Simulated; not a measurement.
**RbCaH3: a line through a two-coordinate scan**

One line of a two-coordinate grid on RbCaH₃ (Pm-3m, No. 221; 5 atoms in the cell): engineering shear strain xz is varied, at normal strain along z = −3.50 %.

Computed with an electronic-structure code (DFT PBE, scalar-relativistic, plane waves, PAW, unless a step's input says otherwise).

## 1. Starting point

It takes space group Pm-3m (No. 221, cubic). Conventional cell: a = 4.540 Å, b = 4.540 Å, c = 4.540 Å, α = 90.00°, β = 90.00°, γ = 90.00°. Rb (site symmetry m-3m) has 12 H at 3.21 Å as nearest neighbours. Ca (site symmetry m-3m) has 6 H at 2.27 Å as nearest neighbours. H (site symmetry 4/mmm) is surrounded by 2 Ca at 2.27 Å and 4 Rb at 3.21 Å.

Structure file:

```cif
data_structure
_symmetry_space_group_name_H-M 'P 1'
_symmetry_Int_Tables_number 1
_cell_length_a 4.5403
_cell_length_b 4.5403
_cell_length_c 4.5403
_cell_angle_alpha 90.000
_cell_angle_beta 90.000
_cell_angle_gamma 90.000
_cell_volume 93.60
loop_
_atom_site_label
_atom_site_type_symbol
_atom_site_fract_x
_atom_site_fract_y
_atom_site_fract_z
_atom_site_occupancy
Rb1 Rb 0.00000 0.00000 0.00000 1
Ca1 Ca 0.50000 0.50000 0.50000 1
H1 H 0.00000 0.50000 0.50000 1
H2 H 0.50000 0.00000 0.50000 1
H3 H 0.50000 0.50000 0.00000 1
```

This cell was relaxed beforehand with the same method: volume 18.72 Å³/atom, gap on the mesh 3.28 eV.

## 2. Plan of the line

The energy is mapped over two homogeneous strains (x along [1 0 0], y along [0 1 0], z along [0 0 1] of the conventional cell).

The axes are (1) engineering shear strain xz: 9 values from −22.0 %; (2) normal strain along z: 9 values from −7.00 %.

Nothing else is relaxed (symmetry fixes all fractional coordinates). Energies count from the relaxed crystal. Points are written as (first, second).

## 3. Grid point (−22.0 %, −3.50 %)

Input file input.yaml:

```yaml
crystal:
  lattice:
    - [4.5402975547, 0.0, -0.499432731]
    - [0.0, 4.5402975547, 0.0]
    - [-0.499432731, 0.0, 4.3813871403]
  atoms:
    - { symbol: Rb, position: [0.0, 0.0, 0.0] }
    - { symbol: Ca, position: [0.5, 0.5, 0.5] }
    - { symbol: H, position: [0.0, 0.5, 0.5] }
    - { symbol: H, position: [0.5, 0.0, 0.5] }
    - { symbol: H, position: [0.5, 0.5, 0.0] }
basis:
  ecutwfc: 520.0
kpoints:
  mp_grid: { grid: [6, 6, 6] }
hamiltonian:
  xc: pbe
scf:
  occupations: { method: gaussian, width: 0.05 }
output:
  forces: true
  stress: true
  eigenvalues: true
```

On the command line:

```bash
> dft run input.yaml --threads 1 --pin off --max-ram 2048MiB --backend cpu --events-out ev --progress --plain --runs-dir out
```

Output (excerpt; [...] marks lines left out):

```text
Warning: RAYON_NUM_THREADS=1 ignored (pool sized by the plan → 1); use --threads N
[...]
Pseudopotentials: kind: paw
Pseudopotential: Rb, paw, valence charge 9, recommended cutoff 420 eV (normal), Rb.paw
Pseudopotential: Ca, paw, valence charge 10, recommended cutoff 420 eV (normal), Ca.paw
Pseudopotential: H, paw, valence charge 1, recommended cutoff 420 eV (normal), H.paw
Functional definition: PBE
[...]
Crystal: 5 atoms, lattice volume = 89.187 Å³
Basis set: ecut = 520 eV, 2411 PW (Γ), exchange–correlation on 72×72×72 points (8 copies of the dense FFT grid, shifted against one another)
Bands: 16, of which v1, the nominal top of the filled ones, is band 11 counted from 1 (10 counted from 0)
Symmetry: 4 space group operations
Space group: P2/m (ITA 10), of the structure as read, at distance tolerance 4.5e-5 Å
k-points: 80 of 216
[...]
SCF iter   1: F=—  HF=-5133.446283 eV  |F-HF|=—  |Δ(HF+E_count)|=         —  Δρ=8.15e-4  dr2=1.05e-3  ethr=1.77e-3  ⟨swp⟩=7.8  Hψ=8638  notcnv=0
[...]
SCF iter   6: F=-5133.446947 eV  HF=-5133.446947 eV  |F-HF|=4.33e-10  |Δ(HF+E_count)|=   9.00e-9  Δρ=5.27e-7  dr2=1.43e-10  ethr=5.64e-11  ⟨swp⟩=2.6  Hψ=4513  notcnv=0
[...]
SCF converged after 6 iterations
Free energy (F): -5133.446947 eV
[...]
E sigma→0 (E₀):  -5133.446947 eV
Fermi energy:    4.301240 eV
[...]
--- Forces (eV/Å), atoms counted from 1 ---
  atom   1  Rb     0.00000000     0.00000000    -0.00000000
  atom   2  Ca     0.00000000     0.00000000     0.00000000
  atom   3  H      0.00000000     0.00000000     0.00000000
  atom   4  H      0.00000000     0.00000000     0.00000000
  atom   5  H      0.00000000     0.00000000    -0.00000000
[...]
--- Stress (GPa, compression-positive) ---
        1.017172      -0.000000       4.628520
       -0.000000       0.774027      -0.000000
        4.628520      -0.000000       2.400078
  P = ⅓ Tr σ = 1.3971 GPa (13.971 kbar)
--- Band table (eV; the first three rows and the last of 80) ---
  k-point 0: bands = ["-36.1021", "-22.9073", "-17.1998", "-17.1377", "-17.0344", "-7.0088", "-6.9983", "-6.9081", "-0.3945", "1.8255", "2.2239", "7.9545", "8.0372", "8.9664", "9.9610"]
[...]
```

Run time: 9.8 s. Hardware: 1 thread of Arm Neoverse V1, shared host; peak memory 0.42 GiB.

Energy on the map's scale: 61.5 meV/atom.

## 4. A run with other settings

Changes to input.yaml since step 3:

```diff
@@ -19,5 +19,7 @@
   occupations: { method: gaussian, width: 0.05 }
+  convergence: { dr2_threshold: 1.0e-16 }
+  max_iter: 75
 output:
   forces: true
+  eigenvalues: true
   stress: true
-  eigenvalues: true
```

On the command line:

```bash
> dft run input.yaml --threads 1 --pin off --max-ram 2048MiB --backend cpu --events-out ev --progress --plain --runs-dir out
```

Output (excerpt; [...] marks lines left out):

```text
Warning: RAYON_NUM_THREADS=1 ignored (pool sized by the plan → 1); use --threads N
[...]
Pseudopotentials: kind: paw
Pseudopotential: Rb, paw, valence charge 9, recommended cutoff 420 eV (normal), Rb.paw
Pseudopotential: Ca, paw, valence charge 10, recommended cutoff 420 eV (normal), Ca.paw
Pseudopotential: H, paw, valence charge 1, recommended cutoff 420 eV (normal), H.paw
Functional definition: PBE
[...]
Crystal: 5 atoms, lattice volume = 89.187 Å³
Basis set: ecut = 520 eV, 2411 PW (Γ), exchange–correlation on 72×72×72 points (8 copies of the dense FFT grid, shifted against one another)
Bands: 16, of which v1, the nominal top of the filled ones, is band 11 counted from 1 (10 counted from 0)
Symmetry: 4 space group operations
Space group: P2/m (ITA 10), of the structure as read, at distance tolerance 4.5e-5 Å
k-points: 80 of 216
[...]
SCF converged after 11 iterations
Free energy (F): -5133.446947 eV
[...]
E sigma→0 (E₀):  -5133.446947 eV
Fermi energy:    4.301245 eV
[...]
--- Forces (eV/Å), atoms counted from 1 ---
  atom   1  Rb     0.00000000     0.00000000     0.00000000
  atom   2  Ca     0.00000000     0.00000000     0.00000000
  atom   3  H      0.00000000     0.00000000    -0.00000000
  atom   4  H      0.00000000     0.00000000    -0.00000000
  atom   5  H      0.00000000     0.00000000    -0.00000000
[...]
--- Stress (GPa, compression-positive) ---
        1.017157      -0.000000       4.628510
       -0.000000       0.774014      -0.000000
        4.628510      -0.000000       2.400068
  P = ⅓ Tr σ = 1.3971 GPa (13.971 kbar)
--- Band table (eV; the first three rows and the last of 80) ---
  k-point 0: bands = ["-36.1021", "-22.9073", "-17.1998", "-17.1377", "-17.0344", "-7.0088", "-6.9982", "-6.9081", "-0.3945", "1.8255", "2.2238", "7.9545", "8.0372", "8.9664", "9.9609"]
[...]
```

It took 12 s on 1 thread of Arm Neoverse V1, shared host; peak memory 0.41 GiB.

## 5. Can this result be trusted?

This run ends as converged. That alone doesn't make the input a sound one.

In the input, scf.convergence.dr2_threshold is 1.0e-16. Such a setting often spoils a run (threshold out of reach). No harm here: the energy lies within 1 meV an atom of the sound run's.

The way back: delete scf.convergence.dr2_threshold (the default then holds).

```csv
run,ending,energy change,pressure (GPa),gap (eV),force (eV/Å),cycles,time
step 3,converged,0,1.4,2.44,0.00,6,9.8 s
altered,converged,0.0 meV/atom,1.4,2.44,0.00,11,12 s
```

Same state: the changed convergence setting leaves the energy within 0.5 meV/atom. Cost: 11 SCF cycles against 6.

## 6. The run at (−16.5 %, −3.50 %)

Changes to input.yaml since step 3:

```diff
@@ -2,5 +2,5 @@
   lattice:
-    - [4.5402975547, 0.0, -0.499432731]
+    - [4.5402975547, 0.0, -0.3745745483]
     - [0.0, 4.5402975547, 0.0]
-    - [-0.499432731, 0.0, 4.3813871403]
+    - [-0.3745745483, 0.0, 4.3813871403]
   atoms:
```

On the command line:

```bash
> dft run input.yaml --threads 1 --pin off --max-ram 2048MiB --backend cpu --events-out ev --progress --plain --runs-dir out
```

Output (excerpt; [...] marks lines left out):

```text
Warning: RAYON_NUM_THREADS=1 ignored (pool sized by the plan → 1); use --threads N
[...]
Pseudopotentials: kind: paw
Pseudopotential: Rb, paw, valence charge 9, recommended cutoff 420 eV (normal), Rb.paw
Pseudopotential: Ca, paw, valence charge 10, recommended cutoff 420 eV (normal), Ca.paw
Pseudopotential: H, paw, valence charge 1, recommended cutoff 420 eV (normal), H.paw
Functional definition: PBE
[...]
Crystal: 5 atoms, lattice volume = 89.682 Å³
Basis set: ecut = 520 eV, 2421 PW (Γ), exchange–correlation on 72×72×72 points (8 copies of the dense FFT grid, shifted against one another)
Bands: 16, of which v1, the nominal top of the filled ones, is band 11 counted from 1 (10 counted from 0)
Symmetry: 4 space group operations
Space group: P2/m (ITA 10), of the structure as read, at distance tolerance 4.5e-5 Å
k-points: 80 of 216
[...]
SCF iter   6: F=-5133.576824 eV  HF=-5133.576824 eV  |F-HF|=4.46e-10  |Δ(HF+E_count)|=   7.23e-9  Δρ=5.71e-7  dr2=2.06e-10  ethr=4.92e-11  ⟨swp⟩=2.4  Hψ=4543  notcnv=0
[...]
SCF converged after 6 iterations
Free energy (F): -5133.576824 eV
[...]
E sigma→0 (E₀):  -5133.576824 eV
Fermi energy:    4.182373 eV
[...]
--- Forces (eV/Å), atoms counted from 1 ---
  atom   1  Rb     0.00000000     0.00000000     0.00000000
  atom   2  Ca     0.00000000     0.00000000     0.00000000
  atom   3  H      0.00000000     0.00000000     0.00000000
  atom   4  H      0.00000000     0.00000000     0.00000000
  atom   5  H      0.00000000     0.00000000     0.00000000
[...]
--- Stress (GPa, compression-positive) ---
        0.726787       0.000000       3.314755
        0.000000       0.606169       0.000000
        3.314755       0.000000       2.232142
  P = ⅓ Tr σ = 1.1884 GPa (11.884 kbar)
--- Band table (eV; the first three rows and the last of 80) ---
  k-point 0: bands = ["-36.1120", "-22.9339", "-17.1908", "-17.1443", "-17.0651", "-7.0180", "-7.0166", "-6.9453", "-0.4352", "1.8376", "2.0605", "8.1507", "8.1750", "8.8752", "9.9052"]
[...]
```

It took 10 s on 1 thread of Arm Neoverse V1, shared host; peak memory 0.42 GiB.

That is 35.5 meV/atom from the zero.

## 7. The run at (−11.0 %, −3.50 %)

Changes to input.yaml since step 6:

```diff
@@ -2,5 +2,5 @@
   lattice:
-    - [4.5402975547, 0.0, -0.3745745483]
+    - [4.5402975547, 0.0, -0.2497163655]
     - [0.0, 4.5402975547, 0.0]
-    - [-0.3745745483, 0.0, 4.3813871403]
+    - [-0.2497163655, 0.0, 4.3813871403]
   atoms:
```

On the command line:

```bash
> dft run input.yaml --threads 1 --pin off --max-ram 2048MiB --backend cpu --events-out ev --progress --plain --runs-dir out
```

Output (excerpt; [...] marks lines left out):

```text
Warning: RAYON_NUM_THREADS=1 ignored (pool sized by the plan → 1); use --threads N
[...]
Pseudopotentials: kind: paw
Pseudopotential: Rb, paw, valence charge 9, recommended cutoff 420 eV (normal), Rb.paw
Pseudopotential: Ca, paw, valence charge 10, recommended cutoff 420 eV (normal), Ca.paw
Pseudopotential: H, paw, valence charge 1, recommended cutoff 420 eV (normal), H.paw
Functional definition: PBE
[...]
Crystal: 5 atoms, lattice volume = 90.036 Å³
Basis set: ecut = 520 eV, 2411 PW (Γ), exchange–correlation on 72×72×72 points (8 copies of the dense FFT grid, shifted against one another)
Bands: 16, of which v1, the nominal top of the filled ones, is band 11 counted from 1 (10 counted from 0)
Symmetry: 4 space group operations
Space group: P2/m (ITA 10), of the structure as read, at distance tolerance 4.5e-5 Å
k-points: 80 of 216
[...]
SCF converged after 6 iterations
Free energy (F): -5133.665671 eV
[...]
E sigma→0 (E₀):  -5133.665671 eV
Fermi energy:    4.078808 eV
[...]
--- Forces (eV/Å), atoms counted from 1 ---
  atom   1  Rb    -0.00000000     0.00000000     0.00000000
  atom   2  Ca     0.00000000     0.00000000     0.00000000
  atom   3  H      0.00000000     0.00000000     0.00000000
  atom   4  H      0.00000000     0.00000000    -0.00000000
  atom   5  H      0.00000000     0.00000000     0.00000000
[...]
--- Stress (GPa, compression-positive) ---
        0.537108       0.000000       2.136245
        0.000000       0.488496       0.000000
        2.136245       0.000000       2.127512
  P = ⅓ Tr σ = 1.0510 GPa (10.510 kbar)
--- Band table (eV; the first three rows and the last of 80) ---
  k-point 0: bands = ["-36.1186", "-22.9524", "-17.1780", "-17.1485", "-17.0923", "-7.0264", "-7.0241", "-6.9743", "-0.4642", "1.8465", "1.9445", "8.2674", "8.3793", "8.7728", "9.8325"]
[...]
```

Wall time 13 s (1 thread of Arm Neoverse V1, shared host); peak memory 0.42 GiB.

On the map this point reads 17.7 meV/atom.

## 8. The run at (−5.5 %, −3.50 %)

Changes to input.yaml since step 7:

```diff
@@ -2,5 +2,5 @@
   lattice:
-    - [4.5402975547, 0.0, -0.2497163655]
+    - [4.5402975547, 0.0, -0.1248581828]
     - [0.0, 4.5402975547, 0.0]
-    - [-0.2497163655, 0.0, 4.3813871403]
+    - [-0.1248581828, 0.0, 4.3813871403]
   atoms:
```

On the command line:

```bash
> dft run input.yaml --threads 1 --pin off --max-ram 2048MiB --backend cpu --events-out ev --progress --plain --runs-dir out
```

Output (excerpt; [...] marks lines left out):

```text
Warning: RAYON_NUM_THREADS=1 ignored (pool sized by the plan → 1); use --threads N
[...]
Pseudopotentials: kind: paw
Pseudopotential: Rb, paw, valence charge 9, recommended cutoff 420 eV (normal), Rb.paw
Pseudopotential: Ca, paw, valence charge 10, recommended cutoff 420 eV (normal), Ca.paw
Pseudopotential: H, paw, valence charge 1, recommended cutoff 420 eV (normal), H.paw
Functional definition: PBE
[...]
Crystal: 5 atoms, lattice volume = 90.248 Å³
Basis set: ecut = 520 eV, 2437 PW (Γ), exchange–correlation on 72×72×72 points (8 copies of the dense FFT grid, shifted against one another)
Bands: 16, of which v1, the nominal top of the filled ones, is band 11 counted from 1 (10 counted from 0)
Symmetry: 4 space group operations
Space group: P2/m (ITA 10), of the structure as read, at distance tolerance 4.5e-5 Å
k-points: 80 of 216
[...]
SCF iter   6: F=-5133.717440 eV  HF=-5133.717440 eV  |F-HF|=1.39e-9  |Δ(HF+E_count)|=   3.47e-8  Δρ=1.13e-6  dr2=1.05e-9  ethr=1.36e-10  ⟨swp⟩=3.1  Hψ=4706  notcnv=0
[...]
SCF converged after 6 iterations
Free energy (F): -5133.717440 eV
[...]
E sigma→0 (E₀):  -5133.717440 eV
Fermi energy:    3.990089 eV
[...]
--- Forces (eV/Å), atoms counted from 1 ---
  atom   1  Rb    -0.00000000     0.00000000    -0.00000000
  atom   2  Ca     0.00000000     0.00000000     0.00000000
  atom   3  H      0.00000000     0.00000000    -0.00000000
  atom   4  H      0.00000000     0.00000000     0.00000000
  atom   5  H      0.00000000     0.00000000     0.00000000
[...]
--- Stress (GPa, compression-positive) ---
        0.430197      -0.000000       1.046242
       -0.000000       0.418780      -0.000000
        1.046242      -0.000000       2.070709
  P = ⅓ Tr σ = 0.9732 GPa (9.732 kbar)
--- Band table (eV; the first three rows and the last of 80) ---
  k-point 0: bands = ["-36.1223", "-22.9634", "-17.1628", "-17.1509", "-17.1157", "-7.0292", "-7.0276", "-6.9944", "-0.4816", "1.8519", "1.8753", "8.3804", "8.5378", "8.6676", "9.7536"]
[...]
```

Run time: 9.7 s. Hardware: 1 thread of Arm Neoverse V1, shared host; peak memory 0.42 GiB.

That is 7.4 meV/atom from the zero.

## 9. Point (0.0 %, −3.50 %)

Changes to input.yaml since step 8:

```diff
@@ -2,5 +2,5 @@
   lattice:
-    - [4.5402975547, 0.0, -0.1248581828]
+    - [4.5402975547, 0.0, 0.0]
     - [0.0, 4.5402975547, 0.0]
-    - [-0.1248581828, 0.0, 4.3813871403]
+    - [0.0, 0.0, 4.3813871403]
   atoms:
```

On the command line:

```bash
> dft run input.yaml --threads 1 --pin off --max-ram 2048MiB --backend cpu --events-out ev --progress --plain --runs-dir out
```

Output (excerpt; [...] marks lines left out):

```text
Warning: RAYON_NUM_THREADS=1 ignored (pool sized by the plan → 1); use --threads N
[...]
Pseudopotentials: kind: paw
Pseudopotential: Rb, paw, valence charge 9, recommended cutoff 420 eV (normal), Rb.paw
Pseudopotential: Ca, paw, valence charge 10, recommended cutoff 420 eV (normal), Ca.paw
Pseudopotential: H, paw, valence charge 1, recommended cutoff 420 eV (normal), H.paw
Functional definition: PBE
[...]
Crystal: 5 atoms, lattice volume = 90.319 Å³
Basis set: ecut = 520 eV, 2445 PW (Γ), exchange–correlation on 72×72×72 points (8 copies of the dense FFT grid, shifted against one another)
Bands: 16, of which v1, the nominal top of the filled ones, is band 11 counted from 1 (10 counted from 0)
Symmetry: 16 space group operations
Space group: P4/mmm (ITA 123), of the structure as read, at distance tolerance 4.5e-5 Å
k-points: 40 of 216
[...]
SCF iter   6: F=-5133.734443 eV  HF=-5133.734443 eV  |F-HF|=1.99e-9  |Δ(HF+E_count)|=   3.40e-8  Δρ=1.36e-6  dr2=1.37e-9  ethr=1.66e-10  ⟨swp⟩=3.1  Hψ=2397  notcnv=0
[...]
SCF converged after 6 iterations
Free energy (F): -5133.734443 eV
[...]
E sigma→0 (E₀):  -5133.734443 eV
Fermi energy:    3.919556 eV
[...]
--- Forces (eV/Å), atoms counted from 1 ---
  atom   1  Rb    -0.00000000     0.00000000     0.00000000
  atom   2  Ca     0.00000000     0.00000000     0.00000000
  atom   3  H      0.00000000     0.00000000     0.00000000
  atom   4  H     -0.00000000     0.00000000     0.00000000
  atom   5  H      0.00000000     0.00000000     0.00000000
[...]
--- Stress (GPa, compression-positive) ---
        0.395692       0.000000       0.000000
        0.000000       0.395692       0.000000
        0.000000       0.000000       2.052771
  P = ⅓ Tr σ = 0.9481 GPa (9.481 kbar)
--- Band table (eV; the first three rows and the last of 40) ---
  k-point 0: bands = ["-36.1235", "-22.9670", "-17.1517", "-17.1517", "-17.1294", "-7.0288", "-7.0288", "-7.0024", "-0.4874", "1.8514", "1.8546", "8.4494", "8.6010", "8.6010", "9.7203"]
[...]
```

Run time: 5.6 s. Hardware: 1 thread of Arm Neoverse V1, shared host; peak memory 0.37 GiB.

That is 4.0 meV/atom from the zero.

## 10. Again, with preconditioner kerker

Changes to input.yaml since step 9:

```diff
@@ -19,5 +19,6 @@
   occupations: { method: gaussian, width: 0.05 }
+  mixing: { preconditioner: kerker }
 output:
   forces: true
+  eigenvalues: true
   stress: true
-  eigenvalues: true
```

On the command line:

```bash
> dft run input.yaml --threads 1 --pin off --max-ram 2048MiB --backend cpu --events-out ev --progress --plain --runs-dir out
```

Output (excerpt; [...] marks lines left out):

```text
Warning: RAYON_NUM_THREADS=1 ignored (pool sized by the plan → 1); use --threads N
[...]
Pseudopotentials: kind: paw
Pseudopotential: Rb, paw, valence charge 9, recommended cutoff 420 eV (normal), Rb.paw
Pseudopotential: Ca, paw, valence charge 10, recommended cutoff 420 eV (normal), Ca.paw
Pseudopotential: H, paw, valence charge 1, recommended cutoff 420 eV (normal), H.paw
Functional definition: PBE
[...]
Crystal: 5 atoms, lattice volume = 90.319 Å³
Basis set: ecut = 520 eV, 2445 PW (Γ), exchange–correlation on 72×72×72 points (8 copies of the dense FFT grid, shifted against one another)
Bands: 16, of which v1, the nominal top of the filled ones, is band 11 counted from 1 (10 counted from 0)
Symmetry: 16 space group operations
Space group: P4/mmm (ITA 123), of the structure as read, at distance tolerance 4.5e-5 Å
k-points: 40 of 216
[...]
SCF iter   6: F=-5133.734443 eV  HF=-5133.734443 eV  |F-HF|=2.82e-8  |Δ(HF+E_count)|=   3.67e-7  Δρ=7.94e-6  dr2=3.65e-8  ethr=4.55e-10  ⟨swp⟩=4.9  Hψ=3172  notcnv=0
[...]
SCF converged after 6 iterations
Free energy (F): -5133.734443 eV
[...]
E sigma→0 (E₀):  -5133.734443 eV
Fermi energy:    3.919655 eV
[...]
--- Forces (eV/Å), atoms counted from 1 ---
  atom   1  Rb    -0.00000000    -0.00000000     0.00000000
  atom   2  Ca     0.00000000     0.00000000     0.00000000
  atom   3  H      0.00000000     0.00000000     0.00000000
  atom   4  H     -0.00000000     0.00000000     0.00000000
  atom   5  H      0.00000000     0.00000000     0.00000000
[...]
--- Stress (GPa, compression-positive) ---
        0.395647       0.000000       0.000000
        0.000000       0.395647       0.000000
        0.000000       0.000000       2.052872
  P = ⅓ Tr σ = 0.9481 GPa (9.481 kbar)
--- Band table (eV; the first three rows and the last of 40) ---
  k-point 0: bands = ["-36.1234", "-22.9671", "-17.1516", "-17.1516", "-17.1294", "-7.0288", "-7.0288", "-7.0025", "-0.4873", "1.8516", "1.8548", "8.4495", "8.6010", "8.6010", "9.7205"]
[...]
```

It took 5 s on 1 thread of Arm Neoverse V1, shared host; peak memory 0.36 GiB.

```csv
run,ending,energy change,pressure (GPa),gap (eV),force (eV/Å),cycles,time
step 9,converged,0,0.9,3.23,0.00,6,5.6 s
variant,converged,0.0 meV/atom,0.9,3.23,0.00,6,5 s
```

The changed mixing doesn't alter the result here (within 0.5 meV/atom). Cost: the same number of cycles.

## 11. Results

| engineering shear strain xz (%) | step | energy (meV/atom) | slope (meV/atom per %) | pressure (GPa) | band gap on the k-mesh (eV) |
| --- | --- | --- | --- | --- | --- |
| −22.0 | 3 | 61.5 | −5.5 | 1.40 | 2.44 |
| −16.5 | 6 | 35.5 | −3.9 | 1.19 | 2.69 |
| −11.0 | 7 | 17.7 | −2.5 | 1.05 | 2.91 |
| −5.5 | 8 | 7.4 | −1.2 | 0.97 | 3.09 |
| 0.0 | 9 | 4.0 | 0.0 | 0.95 | 3.23 |
| 5.5 | – | 7.4 | 1.2 | 0.97 | 3.09 |
| 11.0 | – | 17.7 | 2.5 | 1.05 | 2.91 |
| 16.5 | – | 35.5 | 3.9 | 1.19 | 2.69 |
| 22.0 | – | 61.5 | 5.5 | 1.40 | 2.44 |

Energies count from the relaxed crystal. Rows without a step come from runs not printed here or follow by symmetry. Slopes come from the forces and the stress, not from differences of energies.

```csv
run,outcome
"step 4, run with dr2_threshold 1.0e-16 (against step 3)","converged, 11 SCF cycles"
"step 10, run with preconditioner kerker (against step 9)",0.0 meV/atom
```

In words: Along the line the energy is lowest at 0.0 %, 4.0 meV/atom from the zero. A fit to energies and slopes at the lowest point and its two neighbours puts the minimum at 0.00 %, with a curvature of about 0.22 meV/atom per %². Divided by the reference volume, that is a stiffness of about 19 GPa for this pattern of strain. The highest point, at −22.0 %, lies 57.5 meV/atom above the lowest. This is one cut through a surface in two coordinates; the map's lowest point lies off it.
